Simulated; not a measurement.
# Nudged elastic band run: Si$_{8}$BH$_{3}$O$_{16}$

The input (input.yaml):

```yaml
crystal:
  lattice:
    - [5.909998, 0.0, 0.0]
    - [0.0, 5.3298, 0.0]
    - [0.0, 0.0, 16.764641]
  atoms:
    - { symbol: Si, position: [0.0, 0.0, 0.0596494] }
    - { symbol: Si, position: [0.5, 0.25, 0.0596494] }
    - { symbol: O, position: [0.99982371, 0.00074059, 0.16219094] }
    - { symbol: O, position: [0.1938, 0.25, 0.0596494] }
    - { symbol: O, position: [0.50004297, 0.00092537, 0.12346157] }
    - { symbol: O, position: [0.8062, 0.25, 0.0596494] }
    - { symbol: Si, position: [0.49989139, -0.00178714, 0.24231071] }
    - { symbol: Si, position: [-7.021e-05, 0.25079881, 0.24333069] }
    - { symbol: O, position: [0.49977837, -0.02377189, 0.34863383] }
    - { symbol: O, position: [0.68761658, 0.25229832, 0.23804714] }
    - { symbol: O, position: [5.716e-05, -0.00078302, 0.30142624] }
    - { symbol: O, position: [0.31214875, 0.25226647, 0.23789725] }
    - { symbol: Si, position: [0.0, 0.5, 0.0596494] }
    - { symbol: Si, position: [0.5, 0.75, 0.0596494] }
    - { symbol: O, position: [0.99984245, 0.49888601, 0.16201682] }
    - { symbol: O, position: [0.1938, 0.75, 0.0596494] }
    - { symbol: O, position: [0.50002984, 0.49967564, 0.11598337] }
    - { symbol: O, position: [0.8062, 0.75, 0.0596494] }
    - { symbol: Si, position: [0.49984108, 0.50150576, 0.25703068] }
    - { symbol: Si, position: [-5.916e-05, 0.74973716, 0.24230497] }
    - { symbol: O, position: [0.49931101, 0.51762174, 0.35513909] }
    - { symbol: O, position: [0.68900635, 0.747209, 0.23434396] }
    - { symbol: O, position: [2.201e-05, 0.50121763, 0.3017821] }
    - { symbol: O, position: [0.31075641, 0.74721188, 0.23420387] }
    - { symbol: B, position: [0.49613063, 0.73900481, 0.40115376] }
    - { symbol: H, position: [0.49816561, 1.13519104, 0.37713712] }
    - { symbol: H, position: [0.32902154, 0.75489202, 0.44560637] }
    - { symbol: H, position: [0.65631731, 0.75504379, 0.44857935] }
basis:
  ecutwfc: 500.0
kpoints:
  mp_grid: { grid: [2, 2, 1] }
hamiltonian:
  xc: r2scan
  pseudopotentials: { kind: paw, paw: { folder: soft_1 } }
scf:
  occupations: { method: gaussian, width: 0.02 }
  lower_state_search: "off"
neb:
  images: 5
  f_tol: 0.05
  initial_path: idpp
  max_iterations: 11
  spring: 1.0
  constraints: [{ sites: [0, 1, 3, 5, 12, 13, 15, 17] }]
  final_atoms:
    - { symbol: Si, position: [0.0, 0.0, 0.05964935] }
    - { symbol: Si, position: [0.50000004, 0.25, 0.05964935] }
    - { symbol: O, position: [0.99986616, 0.00115196, 0.16200321] }
    - { symbol: O, position: [0.19380002, 0.25, 0.05964935] }
    - { symbol: O, position: [0.49997529, 0.00035031, 0.11601311] }
    - { symbol: O, position: [0.80620007, 0.25, 0.05964935] }
    - { symbol: Si, position: [0.49983922, -0.0011157, 0.25698699] }
    - { symbol: Si, position: [-9.0e-05, 0.24989743, 0.24332906] }
    - { symbol: O, position: [0.49931764, -0.01740845, 0.35515761] }
    - { symbol: O, position: [0.68758733, 0.24812122, 0.23805564] }
    - { symbol: O, position: [-5.252e-05, -0.00055021, 0.30177686] }
    - { symbol: O, position: [0.31212794, 0.24810796, 0.23792298] }
    - { symbol: Si, position: [0.0, 0.5, 0.05964935] }
    - { symbol: Si, position: [0.50000004, 0.75, 0.05964935] }
    - { symbol: O, position: [0.99985461, 0.4992985, 0.1621887] }
    - { symbol: O, position: [0.19380002, 0.75, 0.05964935] }
    - { symbol: O, position: [0.50003175, 0.49915246, 0.12352964] }
    - { symbol: O, position: [0.80620007, 0.75, 0.05964935] }
    - { symbol: Si, position: [0.49984601, 0.50214062, 0.24214942] }
    - { symbol: Si, position: [-0.00010299, 0.75096415, 0.24229352] }
    - { symbol: O, position: [0.49950513, 0.52421409, 0.34858805] }
    - { symbol: O, position: [0.68902202, 0.75316801, 0.2343171] }
    - { symbol: O, position: [1.634e-05, 0.50142113, 0.30146106] }
    - { symbol: O, position: [0.31070261, 0.75315414, 0.23421181] }
    - { symbol: B, position: [0.49677229, 0.76099458, 0.40105472] }
    - { symbol: H, position: [0.49864436, 0.3653322, 0.37711224] }
    - { symbol: H, position: [0.33041861, 0.74543127, 0.44593369] }
    - { symbol: H, position: [0.65739945, 0.74527248, 0.4483314] }
  order_check: false
```

Launched with:

```bash
$ dft run input.yaml --threads 4 --pin off --max-ram 10240MiB --backend cpu --events-out ev --progress --plain --runs-dir out
```

Output, in part (warnings, iteration lines):

```
NEB end point (image 0): max|allowed force component| = 2.788e-2 eV/Å (the criterion of neb.relax_end_points is 1.000e-2)
NEB end point (image 6): max|allowed force component| = 9.034e-3 eV/Å (the criterion of neb.relax_end_points is 1.000e-2)
NEB iter   1: max|band force component| = 6.128e0 eV/Å  barrier→ = 5.6617 eV  barrier← = 5.6618 eV  Δτ_max = 0.2000 Å  (233 SCF iters)
NEB iter   2: max|band force component| = 4.368e0 eV/Å  barrier→ = 3.4301 eV  barrier← = 3.4303 eV  Δτ_max = 0.2000 Å  (166 SCF iters)
NEB iter   3: max|band force component| = 1.280e1 eV/Å  barrier→ = 2.0308 eV  barrier← = 2.0310 eV  Δτ_max = 0.1022 Å  (121 SCF iters)
NEB iter   4: max|band force component| = 2.456e0 eV/Å  barrier→ = 1.5820 eV  barrier← = 1.5821 eV  Δτ_max = 0.2000 Å  (124 SCF iters)
NEB iter   5: max|band force component| = 1.125e1 eV/Å  barrier→ = 1.9587 eV  barrier← = 1.9589 eV  Δτ_max = 0.1008 Å  (135 SCF iters)
NEB iter   6: max|band force component| = 1.746e0 eV/Å  barrier→ = 1.4312 eV  barrier← = 1.4314 eV  Δτ_max = 0.1990 Å  (134 SCF iters)
NEB iter   7: max|band force component| = 1.514e0 eV/Å  barrier→ = 1.5163 eV  barrier← = 1.5165 eV  Δτ_max = 0.1988 Å  (125 SCF iters)
NEB iter   8: max|band force component| = 1.148e0 eV/Å  barrier→ = 1.7644 eV  barrier← = 1.7646 eV  Δτ_max = 0.2000 Å  (119 SCF iters)
NEB iter   9: max|band force component| = 7.466e-1 eV/Å  barrier→ = 2.0250 eV  barrier← = 2.0251 eV  Δτ_max = 0.2000 Å  (126 SCF iters)
NEB iter  10: max|band force component| = 6.411e-1 eV/Å  barrier→ = 2.2601 eV  barrier← = 2.2603 eV  Δτ_max = 0.2000 Å  (106 SCF iters)
NEB iter  11: max|band force component| = 2.069e0 eV/Å  barrier→ = 2.1333 eV  barrier← = 2.1334 eV  Δτ_max = 0.1034 Å  (129 SCF iters)
Error: NEB band did not converge after 11 iterations: max|band force component| = 2.07e0 eV/Å (threshold 5.0e-2); raise `neb.max_iterations` in a new run, which can start from the last band evaluated (`neb.initial_path`, with `crystal.atoms` and `neb.final_atoms` set to its first and last images), …
```

It did not converge within its limit. The band didn't meet its force threshold, so its energies are provisional: the largest band force was still 2.07 eV/Å, and over the last iterations the top moved between 2.02 and 2.26 eV. Neighbouring images lie up to 1.7 Å apart, so the band is torn or far too coarse. Inner images lie below an end point, which means an intermediate or an end that isn't the lowest structure nearby. Limits of this set-up: coarse k mesh, thin slab, slab without dipole correction, no dispersion correction for a molecule that may bind weakly, a typed lattice constant that wasn't relaxed here.

Final band (atoms are numbered from 1 in the order of the input):

| image | path coordinate (Å) | energy (eV) | O9–H26 (Å) | O21–H26 (Å) |
| --- | --- | --- | --- | --- |
| 0 | 0.00 | 0.00 | 0.97 | 2.07 |
| 1 | 1.45 | 0.34 | 0.97 | 2.82 |
| 2 | 2.90 | 2.13 | 1.24 | 2.37 |
| 3 | 4.55 | -0.26 | 2.86 | 2.88 |
| 4 | 6.20 | 2.12 | 2.35 | 1.24 |
| 5 | 7.62 | 0.33 | 2.83 | 0.97 |
| 6 | 9.05 | 0.00 | 2.07 | 0.97 |

Time of the run: 56 min on 4 threads of Arm Neoverse V2 (shared host), peak memory 5.3 GiB.
